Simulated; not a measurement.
# CH₅FGeO₂: a short trajectory

What does CH₅FGeO₂ do in its first 30 fs with a Langevin thermostat, with the temperature set to 300 K?

Program: an electronic-structure code, Gaussian basis. Level of theory: r2SCAN/6-31G*. These are calculated values, not measurements.

## 1. Structure used throughout

The geometry comes from an earlier relaxation with PBE0-D4/def2-TZVP; it is a stationary point, not always the lowest conformer.

SMILES `[CH3][Ge]([OH])([OH])[F]`, 10 atoms, charge 0, spin multiplicity 1.

Atoms are counted from 1 here; the program's logs count them from 0.

Bond lengths: C1–Ge2 1.916 Å, C1–H6 1.090 Å, C1–H7 1.090 Å, C1–H8 1.089 Å, Ge2–O3 1.755 Å, Ge2–O4 1.764 Å, Ge2–F5 1.742 Å, O3–H9 0.961 Å, O4–H10 0.961 Å. Angles: Ge2–C1–H6 109.3°, Ge2–C1–H7 109.4°, Ge2–C1–H8 109.8°, H6–C1–H7 109.3°, H6–C1–H8 109.5°, H7–C1–H8 109.4°, C1–Ge2–O3 109.6°, C1–Ge2–O4 115.8°, C1–Ge2–F5 110.2°, O3–Ge2–O4 108.8°, O3–Ge2–F5 108.7°, O4–Ge2–F5 103.5°, Ge2–O3–H9 112.7°, Ge2–O4–H10 111.7°.

Geometry (Å):

```mol
CH5FGeO2
  3D, bonds by distance, orders not assigned

 10  9  0  0  0  0  0  0  0  0999 V2000
   -1.3123   -0.6091   -0.4361 C   0  0
    0.2808    0.2457    0.1993 Ge  0  0
    0.8859   -0.6102    1.6066 O   0  0
    1.5881    0.4032   -0.9744 O   0  0
   -0.0614    1.8927    0.6520 F   0  0
   -2.0147   -0.7226    0.3892 H   0  0
   -1.0623   -1.5922   -0.8342 H   0  0
   -1.7665   -0.0049   -1.2205 H   0  0
    1.7923   -0.3759    1.8219 H   0  0
    1.7531    1.3222   -1.2006 H   0  0
  1  2  8  0
  2  3  8  0
  2  4  8  0
  2  5  8  0
  1  6  8  0
  1  7  8  0
  1  8  8  0
  3  9  8  0
  4 10  8  0
M  END
```

## 2. Dynamics

in.yaml reads:

```yaml
crystal:
  periodic: [false, false, false]
  atoms:
    - {symbol: C, position_ang: [-1.312335, -0.609068, -0.436100]}
    - {symbol: Ge, position_ang: [0.280848, 0.245729, 0.199297]}
    - {symbol: O, position_ang: [0.885909, -0.610193, 1.606576]}
    - {symbol: O, position_ang: [1.588132, 0.403189, -0.974432]}
    - {symbol: F, position_ang: [-0.061437, 1.892690, 0.652036]}
    - {symbol: H, position_ang: [-2.014718, -0.722609, 0.389169]}
    - {symbol: H, position_ang: [-1.062335, -1.592213, -0.834200]}
    - {symbol: H, position_ang: [-1.766543, -0.004943, -1.220516]}
    - {symbol: H, position_ang: [1.792311, -0.375923, 1.821900]}
    - {symbol: H, position_ang: [1.753067, 1.322242, -1.200631]}
basis:
  gaussian: {orbitals: "6-31G*"}
hamiltonian: {xc: {name: r2SCAN}}
md: {timestep: 1 fs, n_steps: 30, ensemble: nvt_langevin, temperature: 300, initial_velocities: maxwell_boltzmann, friction: 0.01, seed: 969}
```

Launch:

```console
$ dft run in.yaml --threads 4 --pin off --events-out ev --progress --plain --max-ram 10444MiB
```

Output:

```text
Functional definition: r2SCAN
  name "r2SCAN"
  cite "Furness, Kaplan, Ning, Perdew & Sun, J. Phys. Chem. Lett. 11, 8208 (2020) doi:10.1021/acs.jpclett.0c02405"
  cite "Furness, Kaplan, Ning, Perdew & Sun, J. Phys. Chem. Lett. 11, 9248 (2020) doi:10.1021/acs.jpclett.0c03077"
  parent r2scan
  parameter k0 = 0.174
  parameter k1 = 0.065
  parameter a1 = 4.9479
  exchange = r2scan_x(k0 = k0, k1 = k1, a1 = a1)
  correlation = r2scan_c
1152 factors; their error is unknown
mean field evaluation 1: about -64425.6867 eV, gradient 8.5e1 eV
mean field evaluation 2: about -64403.3145 eV, gradient 1.4e2 eV
mean field evaluation 4: about -64438.1618 eV, gradient 6.0e0 eV
mean field evaluation 8: about -64438.2333 eV, gradient 2.1e-1 eV
mean field evaluation 16: about -64438.1865 eV, gradient 1.6e-4 eV
mean field -64438.18652099 eV, -2368.0596768749 hartree, gradient 3.1e-5 eV, S^2 0.000000; 0 other end points of the search recorded, 0 dependent functions left out
the calculation of the forces begins
reference -64438.18653312 eV, -2368.0596773206 hartree; 34, 34 occupied and 71, 71 virtual orbitals, 1152 factors
md step     0: t =     0.00 fs  T =   270.0 K  F+E_penalty+E_count = -64438.18652099 eV  E_kin = 0.349002 eV  (28 SCF iters)
these checks for a lower state are left out or cut short: starts, cluster_reference, orbital_swaps, neighbouring_geometries, increment
1152 factors; their error is unknown
mean field -64438.11464453 eV, -2368.0570354638 hartree, gradient 1.7e-5 eV, S^2 0.000000; 0 other end points of the search recorded, 0 dependent functions left out
the calculation of the forces begins
reference -64438.11465668 eV, -2368.0570359101 hartree; 34, 34 occupied and 71, 71 virtual orbitals, 1152 factors
md step     1: t =     1.00 fs  T =   218.1 K  F+E_penalty+E_count = -64438.11464453 eV  E_kin = 0.281902 eV  (30 SCF iters)
these checks for a lower state are left out or cut short: starts, cluster_reference, orbital_swaps, neighbouring_geometries, increment
1152 factors; their error is unknown
mean field evaluation 32: about -64438.0718 eV, gradient 1.6e-5 eV
mean field -64438.07180592 eV, -2368.0554611737 hartree, gradient 1.6e-5 eV, S^2 0.000000; 0 other end points of the search recorded, 0 dependent functions left out
the calculation of the forces begins
reference -64438.07181806 eV, -2368.0554616200 hartree; 34, 34 occupied and 71, 71 virtual orbitals, 1152 factors
md step     2: t =     2.00 fs  T =   186.7 K  F+E_penalty+E_count = -64438.07180592 eV  E_kin = 0.241309 eV  (30 SCF iters)
[... from here on, the SCF cycles and remarks between the steps are left out ...]
md step     3: t =     3.00 fs  T =   216.6 K  F+E_penalty+E_count = -64438.12952937 eV  E_kin = 0.280012 eV  (30 SCF iters)
md step     4: t =     4.00 fs  T =   244.1 K  F+E_penalty+E_count = -64438.12822899 eV  E_kin = 0.315555 eV  (30 SCF iters)
md step     5: t =     5.00 fs  T =   175.8 K  F+E_penalty+E_count = -64438.04148478 eV  E_kin = 0.227255 eV  (30 SCF iters)
md step     6: t =     6.00 fs  T =   135.0 K  F+E_penalty+E_count = -64437.97514952 eV  E_kin = 0.174437 eV  (31 SCF iters)
md step     7: t =     7.00 fs  T =   161.8 K  F+E_penalty+E_count = -64437.99418527 eV  E_kin = 0.209191 eV  (31 SCF iters)
md step     8: t =     8.00 fs  T =   209.6 K  F+E_penalty+E_count = -64438.05553840 eV  E_kin = 0.270942 eV  (31 SCF iters)
md step     9: t =     9.00 fs  T =   212.5 K  F+E_penalty+E_count = -64438.05074242 eV  E_kin = 0.274735 eV  (30 SCF iters)
md step    10: t =    10.00 fs  T =   184.4 K  F+E_penalty+E_count = -64437.97874409 eV  E_kin = 0.238328 eV  (31 SCF iters)
md step    11: t =    11.00 fs  T =   195.3 K  F+E_penalty+E_count = -64437.98496181 eV  E_kin = 0.252502 eV  (31 SCF iters)
md step    12: t =    12.00 fs  T =   267.2 K  F+E_penalty+E_count = -64438.05738877 eV  E_kin = 0.345356 eV  (31 SCF iters)
md step    13: t =    13.00 fs  T =   260.2 K  F+E_penalty+E_count = -64438.06581632 eV  E_kin = 0.336344 eV  (30 SCF iters)
md step    14: t =    14.00 fs  T =   237.2 K  F+E_penalty+E_count = -64438.01829602 eV  E_kin = 0.306586 eV  (31 SCF iters)
md step    15: t =    15.00 fs  T =   205.1 K  F+E_penalty+E_count = -64437.99699489 eV  E_kin = 0.265147 eV  (30 SCF iters)
md step    16: t =    16.00 fs  T =   220.2 K  F+E_penalty+E_count = -64438.03048461 eV  E_kin = 0.284659 eV  (31 SCF iters)
md step    17: t =    17.00 fs  T =   242.9 K  F+E_penalty+E_count = -64438.07519432 eV  E_kin = 0.313948 eV  (31 SCF iters)
md step    18: t =    18.00 fs  T =   226.7 K  F+E_penalty+E_count = -64438.06548136 eV  E_kin = 0.293045 eV  (29 SCF iters)
md step    19: t =    19.00 fs  T =   201.7 K  F+E_penalty+E_count = -64438.01586820 eV  E_kin = 0.260705 eV  (31 SCF iters)
md step    20: t =    20.00 fs  T =   206.0 K  F+E_penalty+E_count = -64438.03221819 eV  E_kin = 0.266323 eV  (30 SCF iters)
md step    21: t =    21.00 fs  T =   251.7 K  F+E_penalty+E_count = -64438.09334075 eV  E_kin = 0.325310 eV  (31 SCF iters)
md step    22: t =    22.00 fs  T =   236.1 K  F+E_penalty+E_count = -64438.07294030 eV  E_kin = 0.305147 eV  (30 SCF iters)
md step    23: t =    23.00 fs  T =   170.4 K  F+E_penalty+E_count = -64437.98688611 eV  E_kin = 0.220234 eV  (31 SCF iters)
md step    24: t =    24.00 fs  T =   135.1 K  F+E_penalty+E_count = -64437.94258460 eV  E_kin = 0.174627 eV  (31 SCF iters)
md step    25: t =    25.00 fs  T =   158.7 K  F+E_penalty+E_count = -64437.97726625 eV  E_kin = 0.205182 eV  (31 SCF iters)
md step    26: t =    26.00 fs  T =   217.9 K  F+E_penalty+E_count = -64438.02299990 eV  E_kin = 0.281653 eV  (31 SCF iters)
md step    27: t =    27.00 fs  T =   204.0 K  F+E_penalty+E_count = -64437.97800105 eV  E_kin = 0.263704 eV  (30 SCF iters)
md step    28: t =    28.00 fs  T =   138.8 K  F+E_penalty+E_count = -64437.87977029 eV  E_kin = 0.179409 eV  (31 SCF iters)
md step    29: t =    29.00 fs  T =   171.1 K  F+E_penalty+E_count = -64437.91072444 eV  E_kin = 0.221186 eV  (31 SCF iters)
these checks for a lower state are left out or cut short: starts, cluster_reference, orbital_swaps, neighbouring_geometries, increment
1152 factors; their error is unknown
mean field -64437.99523063 eV, -2368.0526470839 hartree, gradient 1.6e-5 eV, S^2 0.000000; 0 other end points of the search recorded, 0 dependent functions left out
the calculation of the forces begins
reference -64437.99524270 eV, -2368.0526475273 hartree; 34, 34 occupied and 71, 71 virtual orbitals, 1152 factors
1152 factors; their error is unknown
mean field evaluation 256: about -64438.0314 eV, gradient 7.0e-1 eV
mean field -64437.99523063 eV, -2368.0526470839 hartree, gradient 1.6e-5 eV, S^2 0.000000; 1 other end points of the search recorded, 0 dependent functions left out
the calculation of the forces begins
reference -64437.99524270 eV, -2368.0526475273 hartree; 34, 34 occupied and 71, 71 virtual orbitals, 1152 factors
md step    30: t =    30.00 fs  T =   226.7 K  F+E_penalty+E_count = -64437.99523063 eV  E_kin = 0.293014 eV  (29 SCF iters)
Total energy: -64437.99524270 eV, -2368.0526475273 hartree
Atom 0 at    -1.218806    -0.823994    -0.395951 Å, force    -0.794151     0.426959    -0.892498 eV/Å
Atom 1 at     0.261521     0.244437     0.212355 Å, force     0.044154     0.591089    -1.687070 eV/Å
Atom 2 at     0.760426    -0.630141     1.643420 Å, force     0.328923     0.142038     0.271475 eV/Å
Atom 3 at     1.608387     0.455201    -0.971308 Å, force    -0.308288    -0.818270     0.435742 eV/Å
Atom 4 at    -0.018907     1.951617     0.522539 Å, force    -0.225087    -0.402740     0.225648 eV/Å
Atom 5 at    -1.962570    -0.734401     0.416165 Å, force     0.062975    -0.343184    -0.353737 eV/Å
Atom 6 at    -0.877286    -1.859656    -0.518383 Å, force     0.028961     0.109359     0.366352 eV/Å
Atom 7 at    -1.684638    -0.537916    -1.380980 Å, force     0.476858     0.101641     1.006522 eV/Å
Atom 8 at     1.684409    -0.362727     1.730430 Å, force     0.471936    -0.164153     0.521065 eV/Å
Atom 9 at     1.868992     1.381319    -1.020087 Å, force    -0.086282     0.357260     0.106500 eV/Å
Dipole moment:    -0.003338    -0.048550    -0.099234 e Å
```

Wall time 32 s (4 threads of Intel Xeon 6975P-C, shared host).

## 3. Frames and traces

Every 2 steps, with energies from the start:

```csv
time (fs),T (K),potential (meV),O4–H10 (Å)
0.0,270,0.0,0.961
2.0,187,114.7,0.914
4.0,244,58.3,0.989
6.0,135,211.4,1.044
8.0,210,131.0,0.992
10.0,184,207.8,0.916
12.0,267,129.1,0.953
14.0,237,168.2,1.030
16.0,220,156.0,1.021
18.0,227,121.0,0.949
20.0,206,154.3,0.925
22.0,236,113.6,0.991
24.0,135,243.9,1.032
26.0,218,163.5,0.986
28.0,139,306.8,0.916
30.0,227,191.3,0.963
```

Positions (Å) and forces (eV/Å) at 30.0 fs:

```xyz
10

C    -1.219   -0.824   -0.396   -0.794    0.427   -0.892
Ge    0.262    0.244    0.212    0.044    0.591   -1.687
O     0.760   -0.630    1.643    0.329    0.142    0.271
O     1.608    0.455   -0.971   -0.308   -0.818    0.436
F    -0.019    1.952    0.523   -0.225   -0.403    0.226
H    -1.963   -0.734    0.416    0.063   -0.343   -0.354
H    -0.877   -1.860   -0.518    0.029    0.109    0.366
H    -1.685   -0.538   -1.381    0.477    0.102    1.007
H     1.684   -0.363    1.730    0.472   -0.164    0.521
H     1.869    1.381   -1.020   -0.086    0.357    0.106
```

## 4. Summary of results

```
                         quantity                          value
                           length             30 steps of 1.0 fs
temperature, first and last frame                     270, 227 K
         temperature, second half  mean 201 K, from 135 to 252 K
           swing of the potential                        307 meV
                  range of O4–H10               0.914 to 1.044 Å
```

**Reading.** The temperature starts at 270 K and ranges from 135 to 270 K; in so small a system it swings widely. O4–H10 swings most, by 0.13 Å; no bond breaks. A run of 30 fs gives no averages.
